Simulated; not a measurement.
Molecular dynamics of Ca$_{4}$Al$_{4}$F$_{19}$

input.yaml

```yaml
accuracy: low
crystal:
  lattice:
    - [-8.712, 0.0, 0.0]
    - [0.0, -6.317, 0.0]
    - [-3.110471, 0.0, 6.658286]
  atoms:
    - { symbol: Ca, position: [0.05233435, 0.42663989, 0.28779023] }
    - { symbol: Ca, position: [0.0447002, 0.52140014, 0.82680626] }
    - { symbol: Al, position: [0.54991445, 0.5087445, -0.00091299] }
    - { symbol: Al, position: [0.56007684, 0.50092099, 0.50825851] }
    - { symbol: F, position: [-0.00506745, 0.02621082, 0.34119514] }
    - { symbol: F, position: [0.04331217, 0.91471016, 0.79980108] }
    - { symbol: F, position: [1.03528738, 0.26537997, 1.03229087] }
    - { symbol: F, position: [0.10536253, 0.24691293, 0.58154114] }
    - { symbol: F, position: [0.0591096, 0.69915715, 0.06685622] }
    - { symbol: F, position: [0.95365437, 0.68489814, 0.57564479] }
    - { symbol: F, position: [0.76740885, 0.46358445, 0.93092552] }
    - { symbol: F, position: [0.32495007, 0.63182824, 0.66175452] }
    - { symbol: F, position: [0.32052424, 0.57134883, 0.13734664] }
    - { symbol: F, position: [0.76149716, 0.37545421, 0.40980093] }
    - { symbol: Ca, position: [0.5056848, 0.91968781, 0.26528415] }
    - { symbol: Ca, position: [0.5282694, 0.04226885, 0.77086682] }
    - { symbol: Al, position: [0.03797019, -0.01656536, 0.07060979] }
    - { symbol: Al, position: [0.01725232, -0.02786402, 0.57382073] }
    - { symbol: F, position: [0.53449429, 0.58527988, 0.27910426] }
    - { symbol: F, position: [0.54365778, 0.4512689, 0.77398543] }
    - { symbol: F, position: [0.57430035, 0.79102193, 0.9464787] }
    - { symbol: F, position: [0.49735963, 0.23059092, 0.06211687] }
    - { symbol: F, position: [0.47643723, 0.19781438, 0.52873999] }
    - { symbol: F, position: [0.25798881, 0.01823533, 0.99122313] }
    - { symbol: F, position: [0.82908419, 0.09755857, 0.65993701] }
    - { symbol: F, position: [0.81619922, 0.95492045, 0.17189018] }
    - { symbol: F, position: [0.24284031, 0.89579761, 0.40666395] }
basis:
  ecutwfc: 420.0
kpoints:
  mp_grid: { grid: [1, 2, 2] }
hamiltonian:
  xc: pbesol
scf:
  occupations: { method: fermi_dirac, width: 0.05 }
  lower_state_search: "off"
md:
  timestep: 2
  n_steps: 340
  ensemble: nvt_langevin
  temperature: 1170.0
  initial_velocities: maxwell_boltzmann
  seed: 311431
  friction: 0.01
```

Launched with:

```bash
$ dft run input.yaml --threads 2 --pin off --max-ram 5120MiB --backend cpu --events-out ev --progress --plain --runs-dir out
```

It goes on from the last frame of an earlier run, with new velocities.

Output, in part (step lines):

```
md step     0: t =     0.00 fs  T =  1126.7 K  F+E_penalty+E_count = -24522.74202392 eV  E_kin = 3.932089 eV  (20 SCF iters)
md step     1: t =     2.00 fs  T =  1162.4 K  F+E_penalty+E_count = -24522.87645699 eV  E_kin = 4.056653 eV  (13 SCF iters)
md step     2: t =     4.00 fs  T =  1176.8 K  F+E_penalty+E_count = -24522.94154288 eV  E_kin = 4.107041 eV  (13 SCF iters)
md step     3: t =     6.00 fs  T =  1248.6 K  F+E_penalty+E_count = -24522.93418691 eV  E_kin = 4.357602 eV  (13 SCF iters)
md step     4: t =     8.00 fs  T =  1230.7 K  F+E_penalty+E_count = -24522.85965526 eV  E_kin = 4.295126 eV  (13 SCF iters)
md step     5: t =    10.00 fs  T =  1147.0 K  F+E_penalty+E_count = -24522.74046322 eV  E_kin = 4.003127 eV  (10 SCF iters)
md step     6: t =    12.00 fs  T =  1075.8 K  F+E_penalty+E_count = -24522.59942606 eV  E_kin = 3.754627 eV  (11 SCF iters)
md step     7: t =    14.00 fs  T =  1018.7 K  F+E_penalty+E_count = -24522.45057332 eV  E_kin = 3.555110 eV  (8 SCF iters)
[... lines left out ...]
md step   340: t =   680.00 fs  T =   955.7 K  F+E_penalty+E_count = -24522.80837434 eV  E_kin = 3.335485 eV  (12 SCF iters)
```

The steps, from the saved trajectory:

```tsv
time (fs)	T (K)	potential energy less start (eV)
0.0	1127	0.000
22.0	875	0.694
44.0	810	1.783
66.0	1143	0.240
88.0	1208	0.429
110.0	1301	0.997
132.0	1066	0.628
154.0	1021	0.892
176.0	675	1.894
198.0	1145	0.350
220.0	1055	0.548
242.0	1120	0.338
264.0	1286	0.324
286.0	909	1.571
308.0	1396	-0.016
330.0	1237	0.466
352.0	1127	1.046
374.0	798	1.364
396.0	1271	0.394
418.0	1075	1.736
440.0	1495	0.348
462.0	1332	1.010
484.0	1322	0.530
506.0	1055	1.362
528.0	990	1.345
550.0	987	0.406
572.0	755	0.742
594.0	853	0.223
616.0	1052	0.122
638.0	1169	0.376
660.0	972	0.172
```

The run went to its last step. A run of 0.68 ps of so small a system gives no equilibrium averages. Limits of this set-up: coarse k mesh, odd electron count without spin, low accuracy level.

Mean squared displacements from the first frame to the last, about the centre of mass: Ca 0.21 Å², Al 0.06 Å², F 0.47 Å².

Last frame:

```xyz
27
Lattice="-8.7120 0.0000 0.0000 0.0000 -6.3170 0.0000 -3.1105 0.0000 6.6583" Properties=species:S:1:pos:R:3
Ca -0.892 -3.508 2.123
Ca -2.375 -3.071 5.309
Al -4.250 -3.467 0.025
Al -5.720 -3.438 3.389
F -0.765 0.573 1.776
F -1.838 -6.843 5.198
F -11.545 -1.792 7.191
F -1.632 -1.750 3.096
F 0.405 -4.782 -0.353
F -10.192 -4.714 4.068
F -8.869 -3.347 5.995
F -4.048 -3.613 4.068
F -2.580 -3.551 0.820
F -7.345 -3.761 2.857
Ca -4.872 -6.269 1.573
Ca -6.291 -0.496 5.038
Al 0.323 -0.095 0.137
Al -1.274 -0.026 3.426
F -5.035 -3.558 1.692
F -6.292 -2.838 5.209
F -7.226 -5.161 6.617
F -4.283 -1.536 0.173
F -5.611 -1.679 3.386
F -4.246 -0.207 5.759
F -8.250 -0.495 3.768
F -7.017 -6.387 1.093
F -2.959 -6.262 2.983
```

The run took 34 min on 2 threads of Arm Neoverse V1, on a shared host, peak memory 0.89 GiB.
